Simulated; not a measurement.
# CaSb4: further runs on a relaxed guess, part 2 of 4

The task, for CaSb4: compute bands, density of states and charges, tighten the relaxation, test it by its phonons and see how the gap depends on the functional.

DFT PBE, scalar-relativistic, plane waves, PAW.

## 5. A stricter relaxation, on the response runs' mesh and smearing

input.yaml reads:

```yaml
crystal:
  lattice:
    - [5.045379637, -2.1327348605, 0.0244208195]
    - [5.045379637, 2.1327348605, 0.0244208195]
    - [-4.6644640237, 0.0, 7.9196363243]
  atoms:
    - { symbol: Ca, position: [0.5, 0.5, 0.0] }
    - { symbol: Sb, position: [0.8325333029, 0.8325333029, 0.4133074275] }
    - { symbol: Sb, position: [0.7095700845, 0.7095700845, 0.8237508877] }
    - { symbol: Sb, position: [0.2904299155, 0.2904299155, 0.1762491123] }
    - { symbol: Sb, position: [0.1674666971, 0.1674666971, 0.5866925725] }
basis:
  ecutwfc: 420
kpoints:
  mp_grid: { grid: [10, 10, 6] }
hamiltonian:
  xc: pbe
scf:
  occupations: { method: fermi_dirac, width: 0.15 }
output:
  forces: true
  stress: true
  eigenvalues: true
  write_density: true
  write_potential: true
  elf: true
  volumetric_format: npy
relax:
  adjacent_minimum: "off"
  f_tol: 0.001
  max_steps: 60
  cell: { stress_tol: 0.01 }
```

The run is started by

```sh
> dft run input.yaml --threads 1 --pin off --max-ram 2560MiB --backend cpu --events-out ev --progress --plain --runs-dir out
```

What it wrote:

```text
Warning: RAYON_NUM_THREADS=1 ignored (pool sized by the plan → 1); use --threads N
band count auto-derived: 43 (N_el = 70.0; filled up to band 35; 42 by the electrons, moments and atoms)
Engine: dft, aarch64-unknown-linux-gnu
Pseudopotentials: kind: paw
Pseudopotential: Ca, paw, valence charge 10, recommended cutoff 420 eV (normal), Ca.paw
Pseudopotential: Sb, paw, valence charge 15, recommended cutoff 420 eV (normal), Sb.paw
Functional definition: PBE
  parameter kappa = 0.804
  parameter beta = 0.06672455060314922
  exchange = pbe_x(kappa = kappa, mu = beta*pi^2/3)
  correlation = pbe_c(beta = beta)
Crystal: 5 atoms, lattice volume = 170.924 Å³
Basis set: ecut = 420 eV, 3329 PW (Γ), exchange–correlation on 80×80×128 points (8 copies of the dense FFT grid, shifted against one another)
Bands: 43, of which v1, the nominal top of the filled ones, is band 35 counted from 1 (34 counted from 0)
Symmetry: 4 space group operations
Space group: C2/m (ITA 12), of the structure as read, at distance tolerance 5.5e-5 Å
k-points: 172 of 600
Non-local potential: Ca, projectors of the file, l = 0: 3, l = 1: 2, l = 2: 2
Non-local potential: Sb, projectors of the file, l = 0: 2, l = 1: 2, l = 2: 2, l = 3: 2
PAW form: soft (Blöchl's): semilocal exchange-correlation on the pseudo side does not see the compensation charge
PAW one-centre angular grid: Ca, 110 points (default); XC on 64 Gauss nodes
PAW one-centre angular grid: Sb, 590 points (default); XC on 64 Gauss nodes
Initial density: superposition of atomic densities (neutral atoms: chi_scale 0, normalization atom), corrected by the library's trained network
Initial wavefunctions: pseudopotential atomic-orbital guess
Functional: x = pbe(κ = 0.804, μ = 0.2195149727645171), c = pbe(β = 0.06672455060314922)
SCF iter   1: F=—  HF=-27756.244450 eV  |F-HF|=—  |Δ(HF+E_count)|=         —  Δρ=1.52e-3  dr2=1.09e-2  ethr=1.77e-3  ⟨swp⟩=10.1  Hψ=35414  notcnv=0
preconditioner: auto → LDOS  [metal: Δε(μ)=0.029 eV  Ē_g=7.176 eV  σ=0.150 eV  W_gap=0.05  n_scr=30 (ndim 8)  ℏωp=13.3 eV  f_vac=0.033  D(μ)=1.16/eV (n_scr^D=2)  β→1.0]
SCF iter   2: F=—  HF=-27756.251349 eV  |F-HF|=—  |Δ(HF+E_count)|=   6.90e-3  Δρ=1.29e-3  dr2=1.59e-2  ethr=1.56e-5  ⟨swp⟩=2.2  Hψ=15541  notcnv=0
SCF iter   3: F=—  HF=-27756.248353 eV  |F-HF|=—  |Δ(HF+E_count)|=   3.00e-3  Δρ=3.33e-4  dr2=3.46e-4  ethr=1.56e-5  ⟨swp⟩=3.0  Hψ=14229  notcnv=0
SCF iter   4: F=—  HF=-27756.248296 eV  |F-HF|=—  |Δ(HF+E_count)|=   5.65e-5  Δρ=1.85e-4  dr2=1.84e-4  ethr=4.95e-7  ⟨swp⟩=2.0  Hψ=13480  notcnv=0
SCF iter   5: F=—  HF=-27756.248267 eV  |F-HF|=—  |Δ(HF+E_count)|=   2.96e-5  Δρ=6.89e-5  dr2=2.22e-5  ethr=2.63e-7  ⟨swp⟩=3.0  Hψ=13447  notcnv=0
SCF iter   6: F=—  HF=-27756.248353 eV  |F-HF|=—  |Δ(HF+E_count)|=   8.64e-5  Δρ=1.41e-5  dr2=1.07e-6  ethr=3.17e-8  ⟨swp⟩=2.1  Hψ=12876  notcnv=0
SCF iter   7: F=-27756.248353 eV  HF=-27756.248353 eV  |F-HF|=9.89e-9  |Δ(HF+E_count)|=   1.18e-7  Δρ=3.23e-6  dr2=3.22e-8  ethr=1.43e-10  ⟨swp⟩=9.4  Hψ=56518  notcnv=0
SCF 1 converged in 7 iterations: F = -27756.248353 eV  dr2 = 3.22e-8
relax step   1: F+E_penalty+E_count = -27756.24835310 eV  Δ(F+E_penalty+E_count) = +0.000e0 eV  max|allowed force component| = 5.382e-2 eV/Å  Δτ_max = 0.0000 Å  P = -0.047 GPa  Ω = 170.924 Å³  (7 SCF iters, dr2 threshold 1.00e-7 eV, accepted)
Crystal: 5 atoms, lattice volume = 170.340 Å³
Basis set: ecut = 420 eV, 3317 PW (Γ), exchange–correlation on 80×80×128 points (8 copies of the dense FFT grid, shifted against one another)
Initial density: handed on by an earlier stage of this run
Initial wavefunctions: those handed on with the density
iter 1 solved again at ethr=1.33e-6 eV; its pass at ethr=3.10e-3 eV (dr2=9.31e-4 eV) is discarded
SCF iter   1: F=—  HF=-27756.249125 eV  |F-HF|=—  |Δ(HF+E_count)|=         —  Δρ=4.52e-4  dr2=1.01e-3  ethr=1.33e-6  ⟨swp⟩=3.0  Hψ=35428  notcnv=0
preconditioner: auto → LDOS  [metal: Δε(μ)=0.007 eV  Ē_g=7.155 eV  σ=0.150 eV  W_gap=0.01  n_scr=30 (ndim 8)  ℏωp=13.3 eV  f_vac=0.030  D(μ)=1.20/eV (n_scr^D=2)  β→1.0]
SCF iter   2: F=—  HF=-27756.249041 eV  |F-HF|=—  |Δ(HF+E_count)|=   8.39e-5  Δρ=3.12e-4  dr2=6.80e-4  ethr=1.33e-6  ⟨swp⟩=2.0  Hψ=13646  notcnv=0
SCF iter   3: F=—  HF=-27756.248911 eV  |F-HF|=—  |Δ(HF+E_count)|=   1.30e-4  Δρ=6.49e-5  dr2=2.10e-5  ethr=9.72e-7  ⟨swp⟩=2.0  Hψ=13048  notcnv=0
SCF iter   4: F=—  HF=-27756.248997 eV  |F-HF|=—  |Δ(HF+E_count)|=   8.57e-5  Δρ=1.83e-5  dr2=8.08e-7  ethr=3.00e-8  ⟨swp⟩=2.0  Hψ=11610  notcnv=0
SCF iter   5: F=-27756.248997 eV  HF=-27756.248997 eV  |F-HF|=1.21e-8  |Δ(HF+E_count)|=   9.01e-8  Δρ=5.65e-6  dr2=6.57e-8  ethr=2.59e-10  ⟨swp⟩=11.7  Hψ=55015  notcnv=0
SCF 2 converged in 5 iterations: F = -27756.248997 eV  dr2 = 6.57e-8
relax step   2: F+E_penalty+E_count = -27756.24899664 eV  Δ(F+E_penalty+E_count) = -6.435e-4 eV  max|allowed force component| = 2.367e-2 eV/Å  Δτ_max = 0.0124 Å  P = -0.053 GPa  Ω = 170.340 Å³  energy of the carried Pulay correction = +8.704e-5 eV  (5 SCF iters, dr2 threshold 1.81e-7 eV, accepted)
Crystal: 5 atoms, lattice volume = 170.190 Å³
Basis set: ecut = 420 eV, 3319 PW (Γ), exchange–correlation on 80×80×128 points (8 copies of the dense FFT grid, shifted against one another)
iter 1 solved again at ethr=9.34e-8 eV; its pass at ethr=3.10e-3 eV (dr2=6.54e-5 eV) is discarded
SCF iter   1: F=—  HF=-27756.249074 eV  |F-HF|=—  |Δ(HF+E_count)|=         —  Δρ=1.22e-4  dr2=6.23e-5  ethr=9.34e-8  ⟨swp⟩=3.0  Hψ=36267  notcnv=0
preconditioner: auto → LDOS  [metal: Δε(μ)=0.013 eV  Ē_g=7.166 eV  σ=0.150 eV  W_gap=0.02  n_scr=30 (ndim 8)  ℏωp=13.4 eV  f_vac=0.030  D(μ)=1.19/eV (n_scr^D=2)  β→1.0]
SCF iter   2: F=—  HF=-27756.249079 eV  |F-HF|=—  |Δ(HF+E_count)|=   4.79e-6  Δρ=9.17e-5  dr2=5.92e-5  ethr=8.90e-8  ⟨swp⟩=2.0  Hψ=13645  notcnv=0
SCF iter   3: F=—  HF=-27756.249066 eV  |F-HF|=—  |Δ(HF+E_count)|=   1.22e-5  Δρ=2.15e-5  dr2=2.15e-6  ethr=8.46e-8  ⟨swp⟩=2.2  Hψ=12733  notcnv=0
SCF iter   4: F=—  HF=-27756.249150 eV  |F-HF|=—  |Δ(HF+E_count)|=   8.40e-5  Δρ=5.48e-6  dr2=6.15e-8  ethr=3.08e-9  ⟨swp⟩=2.0  Hψ=11549  notcnv=0
SCF iter   5: F=-27756.249150 eV  HF=-27756.249150 eV  |F-HF|=1.51e-9  |Δ(HF+E_count)|=   4.09e-9  Δρ=1.50e-6  dr2=5.49e-9  ethr=5.00e-11  ⟨swp⟩=10.2  Hψ=47466  notcnv=0
SCF 3 converged in 5 iterations: F = -27756.249150 eV  dr2 = 5.49e-9
relax step   3: F+E_penalty+E_count = -27756.24915037 eV  Δ(F+E_penalty+E_count) = -1.537e-4 eV  max|allowed force component| = 4.001e-3 eV/Å  Δτ_max = 0.0033 Å  P = +0.008 GPa  Ω = 170.190 Å³  energy of the carried Pulay correction = +1.095e-4 eV  (5 SCF iters, dr2 threshold 3.50e-8 eV, accepted)
Crystal: 5 atoms, lattice volume = 170.198 Å³
Basis set: ecut = 420 eV, 3323 PW (Γ), exchange–correlation on 80×80×128 points (8 copies of the dense FFT grid, shifted against one another)
iter 1 solved again at ethr=1.66e-9 eV; its pass at ethr=3.10e-3 eV (dr2=1.17e-6 eV) is discarded
SCF iter   1: F=—  HF=-27756.249161 eV  |F-HF|=—  |Δ(HF+E_count)|=         —  Δρ=2.53e-5  dr2=1.03e-6  ethr=1.66e-9  ⟨swp⟩=3.6  Hψ=38614  notcnv=0
preconditioner: auto → LDOS  [metal: Δε(μ)=0.010 eV  Ē_g=7.167 eV  σ=0.150 eV  W_gap=0.02  n_scr=30 (ndim 8)  ℏωp=13.4 eV  f_vac=0.030  D(μ)=1.19/eV (n_scr^D=2)  β→1.0]
SCF iter   2: F=—  HF=-27756.249163 eV  |F-HF|=—  |Δ(HF+E_count)|=   2.07e-6  Δρ=1.19e-5  dr2=4.14e-7  ethr=1.46e-9  ⟨swp⟩=2.0  Hψ=13476  notcnv=0
SCF iter   3: F=—  HF=-27756.249163 eV  |F-HF|=—  |Δ(HF+E_count)|=   1.19e-7  Δρ=4.36e-6  dr2=5.06e-8  ethr=5.92e-10  ⟨swp⟩=2.0  Hψ=13289  notcnv=0
SCF iter   4: F=-27756.249163 eV  HF=-27756.249163 eV  |F-HF|=5.31e-10  |Δ(HF+E_count)|=   1.38e-8  Δρ=7.94e-7  dr2=1.46e-9  ethr=2.14e-12  ⟨swp⟩=6.0  Hψ=44002  notcnv=0
SCF 4 converged in 4 iterations: F = -27756.249163 eV  dr2 = 1.46e-9
relax step   4: F+E_penalty+E_count = -27756.24916303 eV  Δ(F+E_penalty+E_count) = -1.265e-5 eV  max|allowed force component| = 1.613e-3 eV/Å  Δτ_max = 0.0008 Å  P = +0.001 GPa  Ω = 170.198 Å³  energy of the carried Pulay correction = +1.084e-4 eV  (4 SCF iters, dr2 threshold 1.50e-9 eV, accepted)
Crystal: 5 atoms, lattice volume = 170.145 Å³
iter 1 solved again at ethr=6.66e-9 eV; its pass at ethr=3.10e-3 eV (dr2=4.66e-6 eV) is discarded
SCF iter   1: F=—  HF=-27756.249180 eV  |F-HF|=—  |Δ(HF+E_count)|=         —  Δρ=3.98e-5  dr2=3.58e-6  ethr=6.66e-9  ⟨swp⟩=3.2  Hψ=37722  notcnv=0
preconditioner: auto → LDOS  [metal: Δε(μ)=0.007 eV  Ē_g=7.167 eV  σ=0.150 eV  W_gap=0.01  n_scr=30 (ndim 8)  ℏωp=13.4 eV  f_vac=0.030  D(μ)=1.20/eV (n_scr^D=2)  β→1.0]
SCF iter   2: F=—  HF=-27756.249182 eV  |F-HF|=—  |Δ(HF+E_count)|=   1.95e-6  Δρ=1.51e-5  dr2=1.14e-6  ethr=5.12e-9  ⟨swp⟩=2.0  Hψ=11210  notcnv=0
SCF iter   3: F=—  HF=-27756.249182 eV  |F-HF|=—  |Δ(HF+E_count)|=   1.98e-7  Δρ=6.71e-6  dr2=2.39e-7  ethr=1.63e-9  ⟨swp⟩=2.0  Hψ=11822  notcnv=0
SCF iter   4: F=—  HF=-27756.249182 eV  |F-HF|=—  |Δ(HF+E_count)|=   3.97e-8  Δρ=1.99e-6  dr2=7.97e-9  ethr=3.41e-10  ⟨swp⟩=3.0  Hψ=14001  notcnv=0
SCF iter   5: F=—  HF=-27756.249182 eV  |F-HF|=—  |Δ(HF+E_count)|=   1.64e-9  Δρ=4.40e-7  dr2=8.13e-10  ethr=1.14e-11  ⟨swp⟩=2.1  Hψ=13529  notcnv=0
SCF iter   6: F=-27756.249182 eV  HF=-27756.249182 eV  |F-HF|=3.64e-12  |Δ(HF+E_count)|=  2.18e-11  Δρ=1.36e-7  dr2=4.34e-11  ethr=1.00e-12  ⟨swp⟩=7.0  Hψ=35033  notcnv=0
SCF 5 converged in 6 iterations: F = -27756.249182 eV  dr2 = 4.34e-11
relax step   5: F+E_penalty+E_count = -27756.24918186 eV  Δ(F+E_penalty+E_count) = -1.883e-5 eV  max|allowed force component| = 1.840e-3 eV/Å  Δτ_max = 0.0012 Å  P = +0.009 GPa  Ω = 170.145 Å³  energy of the carried Pulay correction = +1.163e-4 eV  (6 SCF iters, dr2 threshold 1.63e-10 eV, accepted)
Crystal: 5 atoms, lattice volume = 170.156 Å³
iter 1 solved again at ethr=9.51e-9 eV; its pass at ethr=3.10e-3 eV (dr2=6.66e-6 eV) is discarded
SCF iter   1: F=—  HF=-27756.249100 eV  |F-HF|=—  |Δ(HF+E_count)|=         —  Δρ=4.57e-5  dr2=4.97e-6  ethr=9.51e-9  ⟨swp⟩=3.3  Hψ=38768  notcnv=0
preconditioner: auto → LDOS  [metal: Δε(μ)=0.026 eV  Ē_g=7.166 eV  σ=0.150 eV  W_gap=0.04  n_scr=30 (ndim 8)  ℏωp=13.4 eV  f_vac=0.030  D(μ)=1.20/eV (n_scr^D=2)  β→1.0]
SCF iter   2: F=—  HF=-27756.249191 eV  |F-HF|=—  |Δ(HF+E_count)|=   9.06e-5  Δρ=2.11e-5  dr2=3.69e-6  ethr=7.11e-9  ⟨swp⟩=2.0  Hψ=11838  notcnv=0
SCF iter   3: F=—  HF=-27756.249190 eV  |F-HF|=—  |Δ(HF+E_count)|=   6.09e-7  Δρ=9.32e-6  dr2=4.62e-7  ethr=5.27e-9  ⟨swp⟩=2.0  Hψ=11588  notcnv=0
SCF iter   4: F=—  HF=-27756.249190 eV  |F-HF|=—  |Δ(HF+E_count)|=   6.79e-8  Δρ=2.15e-6  dr2=1.45e-8  ethr=6.61e-10  ⟨swp⟩=2.0  Hψ=11532  notcnv=0
SCF iter   5: F=—  HF=-27756.249190 eV  |F-HF|=—  |Δ(HF+E_count)|=   1.10e-9  Δρ=4.76e-7  dr2=7.79e-10  ethr=2.07e-11  ⟨swp⟩=2.0  Hψ=13321  notcnv=0
SCF iter   6: F=-27756.249190 eV  HF=-27756.249190 eV  |F-HF|=1.46e-11  |Δ(HF+E_count)|=  1.13e-10  Δρ=1.61e-7  dr2=4.42e-11  ethr=1.00e-12  ⟨swp⟩=7.0  Hψ=36045  notcnv=0
SCF 6 converged in 6 iterations: F = -27756.249190 eV  dr2 = 4.42e-11
relax step   6: F+E_penalty+E_count = -27756.24918988 eV  Δ(F+E_penalty+E_count) = -8.021e-6 eV  max|allowed force component| = 7.348e-4 eV/Å  Δτ_max = 0.0012 Å  P = +0.001 GPa  Ω = 170.156 Å³  energy of the carried Pulay correction = +1.147e-4 eV  (6 SCF iters, dr2 threshold 4.39e-10 eV, accepted)
Initial wavefunctions: pseudopotential atomic-orbital guess (no wavefunctions were taken with the density)
iter 1 solved again at ethr=3.00e-6 eV; its pass at ethr=3.10e-3 eV (dr2=2.10e-3 eV) is discarded
SCF iter   1: F=—  HF=-27756.248978 eV  |F-HF|=—  |Δ(HF+E_count)|=         —  Δρ=4.75e-6  dr2=5.28e-9  ethr=3.00e-6  ⟨swp⟩=3.7  Hψ=53369  notcnv=0
eigensolver tolerance schedule: the retry pair's looser diagonalisation over-reported the residual by 397630.56 of it (diagonalisation noise at an unbounded share of the residual, at the tolerance the schedule requests for it); recorded, not acted on — ethr = c·dr2/N_el stays at c = 1.0e-1
SCF iter   2: F=—  HF=-27756.249071 eV  |F-HF|=—  |Δ(HF+E_count)|=   9.30e-5  Δρ=9.09e-7  dr2=9.94e-10  ethr=7.54e-12  ⟨swp⟩=4.2  Hψ=21628  notcnv=0
SCF iter   3: F=—  HF=-27756.249071 eV  |F-HF|=—  |Δ(HF+E_count)|=  3.20e-10  Δρ=2.51e-7  dr2=2.38e-10  ethr=1.42e-12  ⟨swp⟩=2.0  Hψ=13332  notcnv=0
SCF iter   4: F=—  HF=-27756.249071 eV  |F-HF|=—  |Δ(HF+E_count)|=  3.64e-11  Δρ=8.50e-8  dr2=3.32e-11  ethr=1.00e-12  ⟨swp⟩=3.0  Hψ=13501  notcnv=0
SCF iter   5: F=-27756.249071 eV  HF=-27756.249071 eV  |F-HF|=3.64e-12  |Δ(HF+E_count)|=    0.00e0  Δρ=2.96e-8  dr2=1.11e-12  ethr=1.00e-12  ⟨swp⟩=6.8  Hψ=35444  notcnv=0
SCF 7 converged in 5 iterations: F = -27756.249071 eV  dr2 = 1.11e-12
relax step   7: F+E_penalty+E_count = -27756.24907125 eV  Δ(F+E_penalty+E_count) = +1.186e-4 eV  max|allowed force component| = 7.355e-4 eV/Å  Δτ_max = 0.0000 Å  P = +0.001 GPa  Ω = 170.156 Å³  stress off target by 1.69e-3 GPa  SCF on the basis re-selected at this cell (its energy is not comparable with the rows above)  (5 SCF iters)
basis re-selected at this cell: Δ(F+E_penalty+E_count) = +1.186e-4 eV, ΔP = +0.000 GPa vs the last step (what re-selecting the basis moved, of the pressure what is left beyond the Pulay correction that the steps carried, after the strain that the cell walked since its last selection, with what the two solves' SCF thresholds leave and, on support functions, any second-order correction that the steps lacked; it is no measure of the basis error at this ecutwfc). This SCF's stress stands 1.69e-3 GPa from its target on what of the cell is left free (relax.cell.stress_tol is 1.00e-2 GPa) and its largest allowed force component is 7.36e-4 eV/Å (relax.f_tol is 1.00e-3 eV/Å): within both
SCF converged after 5 iterations
Free energy (F): -27756.249071 eV
Harris-Foulkes:  -27756.249071 eV  (|F-HF|=3.64e-12)
Internal energy: -27756.152813 eV  (E = F + TS)
E sigma→0 (E₀):  -27756.200942 eV
Entropy (-TS):   -0.096258 eV (-19.252 meV/atom)
Fermi energy:    7.970702 eV
--- Per-component energies (eV) ---
  E_band       = -930.438680
  E_kinetic    = 1104.055686
  E_local      = -7911.529304  (includes V_loc(G=0)·N_el)
  E_nonlocal   = 1512.435694
  E_hartree    = 3481.314112
  E_xc         = -689.953963
  E_vxc        = -554.725482  (∫ρ·V_xc dr)
  E_paw        = -19160.204500  (= ΣΔE_a)
  E_vpaw       = -2043.303565  (= ΣTr[D̂ρ^β])
  E_aug_tail   = -0.000012  (compensation charges beyond the density's cutoff)
  E_ewald      = -6092.270527
  E_smearing   = -0.096258  (= −TS)
  E_closure    = 0.000000  (closes the sum)
  Σ components = -27756.249071   (vs F -27756.249071, Δ=0.00e0)
--- Forces (eV/Å), atoms counted from 1 ---
  atom   1  Ca     0.00000000     0.00000000     0.00000000
  atom   2  Sb     0.00005851     0.00000000     0.00073553
  atom   3  Sb     0.00043157     0.00000000     0.00038632
  atom   4  Sb    -0.00043157     0.00000000    -0.00038632
  atom   5  Sb    -0.00005851     0.00000000    -0.00073553
  max |Σ_I F_I| component: 1.08e-19 eV/Å
--- Stress (GPa, compression-positive) ---
        0.000881       0.000000      -0.001022
        0.000000       0.001379       0.000000
       -0.001022       0.000000       0.000400
  P = ⅓ Tr σ = 0.0009 GPa (0.009 kbar)
--- Band table (eV; the first three rows and the last of 172) ---
  k-point 0: bands = ["-33.6711", "-21.4211", "-21.3847", "-21.3790", "-21.3581", "-21.3479", "-21.3473", "-21.3458", "-21.3261", "-21.3149", "-21.2832", "-20.8688", "-20.8624", "-20.8617", "-20.8395", "-20.7479", "-20.7445", "-20.7350", "-20.7283", "-20.6996", "-20.6889", "-14.7227", "-14.6697", "-14.6429", "-3.7901", "-2.1914", "-0.8261", "1.9194", "4.3689", "5.3506", "5.8198", "6.2256", "6.2893", "6.9480", "6.9708", "8.1829", "8.7350", "8.7470", "9.4008", "10.4347", "10.8523", "11.1901", "11.2069"]
  k-point 1: bands = ["-33.6711", "-21.4211", "-21.3845", "-21.3791", "-21.3580", "-21.3479", "-21.3473", "-21.3459", "-21.3261", "-21.3149", "-21.2832", "-20.8688", "-20.8623", "-20.8617", "-20.8396", "-20.7479", "-20.7444", "-20.7350", "-20.7282", "-20.6994", "-20.6891", "-14.7227", "-14.6697", "-14.6429", "-3.7521", "-2.3623", "-0.5735", "1.7348", "4.3839", "5.4155", "5.7826", "6.2683", "6.3154", "6.8056", "7.0702", "8.1749", "8.7669", "8.8094", "9.5166", "10.3474", "10.6529", "11.0953", "11.1885"]
  k-point 2: bands = ["-33.6711", "-21.4211", "-21.3841", "-21.3794", "-21.3580", "-21.3479", "-21.3474", "-21.3461", "-21.3261", "-21.3149", "-21.2832", "-20.8689", "-20.8619", "-20.8617", "-20.8400", "-20.7479", "-20.7444", "-20.7351", "-20.7282", "-20.6991", "-20.6894", "-14.7228", "-14.6697", "-14.6429", "-3.6587", "-2.6477", "-0.0376", "1.2725", "4.4151", "5.5473", "5.7234", "6.3120", "6.3382", "6.6107", "7.3176", "8.0178", "8.9628", "9.0133", "9.5873", "10.0505", "10.3221", "11.1069", "11.1650"]
  k-point 171: bands = ["-33.6710", "-21.4235", "-21.3797", "-21.3723", "-21.3694", "-21.3643", "-21.3555", "-21.3407", "-21.3140", "-21.3083", "-21.2798", "-20.8685", "-20.8618", "-20.8616", "-20.8403", "-20.7473", "-20.7446", "-20.7342", "-20.7284", "-20.6995", "-20.6890", "-14.7228", "-14.6787", "-14.6439", "-3.2455", "-2.6191", "-0.2506", "0.5122", "4.0776", "4.5472", "5.5421", "6.1268", "6.2039", "6.3824", "8.4497", "9.2167", "9.5422", "9.7428", "10.1201", "10.2134", "10.4915", "11.2115", "11.6908"]
--- Relaxed structure (6 steps of the walk, 6 accepted, 1 SCFs on fresh bases) ---
  F+E_penalty+E_count = -27756.24907125 eV   max|allowed force component| = 7.355e-4 eV/Å   (the final SCF, on the basis selected at the relaxed cell)
  cell:  # Å, volume = 170.1557 Å³
    - [5.046572909897466, -2.13013565287444, 0.027866084945821833]
    - [5.046572909897466, 2.13013565287444, 0.027866084945821833]
    - [-4.660008880336439, -2.1446000162452003e-18, 7.888571898492072]
  atoms:
    - { symbol: Ca, position: [0.5, 0.5, 0.0] }
    - { symbol: Sb, position: [0.8319483930488323, 0.8319483930488323, 0.41413916840051745] }
    - { symbol: Sb, position: [0.7101570504701382, 0.7101570504701382, 0.8241885894525908] }
    - { symbol: Sb, position: [0.28984294952986184, 0.28984294952986184, 0.1758114105474093] }
    - { symbol: Sb, position: [0.1680516069511676, 0.1680516069511676, 0.5858608315994824] }
```

Wall time 7 min (1 thread of Arm Neoverse V2, shared host); peak memory 1.1 GiB.

Step by step:

```
step  energy from step 1 (eV/cell)  largest force component (eV/Å)  pressure (GPa)  volume (Å³)
   1                        0.0000                          0.0538           -0.05       170.92
   2                       -0.0006                          0.0237           -0.05       170.34
   3                       -0.0008                          0.0040            0.01       170.19
   4                       -0.0008                          0.0016            0.00       170.20
   5                       -0.0008                          0.0018            0.01       170.15
   6                       -0.0008                          0.0007            0.00       170.16
   7                       -0.0007                          0.0007            0.00       170.16
```

Step 1 is the start. Step 7 repeats the geometry before it on a plane-wave basis chosen anew for that cell, so its energy need not be comparable with the rows above.

Lengths and angles in the start's conventional setting:

|  | before | after | change |
| --- | --- | --- | --- |
| a (Å) | 10.091 | 10.093 | 0.0 % |
| b (Å) | 4.265 | 4.260 | -0.1 % |
| c (Å) | 9.191 | 9.162 | -0.3 % |
| β (°) | 120.22 | 120.26 | 0.0 % |
| volume (Å³/atom) | 34.18 | 34.03 | -0.4 % |
| shortest distance (Å) | 2.922 | 2.924 | +0.1 % |
| space group (0.01 Å) | C2/m | C2/m | same |

Forces and stress were held to the start's 4 operations: a distortion of lower symmetry was not tested.

Axes a, b and c in the maps are those of this run's conventional cell (a, b, c = 10.093, 4.260, 9.162 Å).

Density in a lattice plane of the grid's cell (edges 10.09 and 9.16 Å, at 0.000 of the third edge), which holds Ca and Sb.

Ten even steps from ' ' (0.01 e/Å³) to '@' (20.38 e/Å³):
```
                      ....                      
                                  ..::          
                                --@@==          
                                --==            
                                                
          ..                                    
      ..##++                                    
      ==**..                                    
                                                
                                      ..**==    
                                      ++##..    
                                      ..        
                                                
              ==--                              
            ==@@--                              
            ::..                                
                        ....                    
                      ::--::                    
```
Columns run along the first of these edges and rows up along the second, over one cell in 24 and 18 even steps from the bottom left corner. Atoms in the plane (fractional): Ca at (0.50, 0.00), Sb at (0.83, 0.41), Sb at (0.71, 0.82), Sb at (0.29, 0.18), Sb at (0.17, 0.59).

ELF in the same plane.

Ten even steps from '0' (0.00) to '9' (0.85):
```
123321110299981475446984
000000000167416841036983
000001221000179400036851
000123443101696300246410
001344455301685433442000
123322356301465444210011
443100366100123321002554
653001572000001100157656
753245720000000002754235
665675100110000027510035
445520012332100166300134
111001244456410365322332
000024433458610355444310
001464200369610134432100
015863000497100012210000
038963014861476100000000
148964457418999201112332
237876552079897025567873
```
Columns run along the first of these edges and rows up along the second, over one cell in 24 and 18 even steps from the bottom left corner. Atoms in the plane (fractional): Ca at (0.50, 0.00), Sb at (0.83, 0.41), Sb at (0.71, 0.82), Sb at (0.29, 0.18), Sb at (0.17, 0.59).

Both are smooth fields of the valence electrons: close to the nuclei they are not physical.

Maxima of ELF outside the ion cores: 0.84 beside Sb, off the lines to its neighbours, 1.5 Å from Sb; 0.66 on the Sb–Sb line, 1.5 Å from Sb.

(Continued in part 3 of 4.)
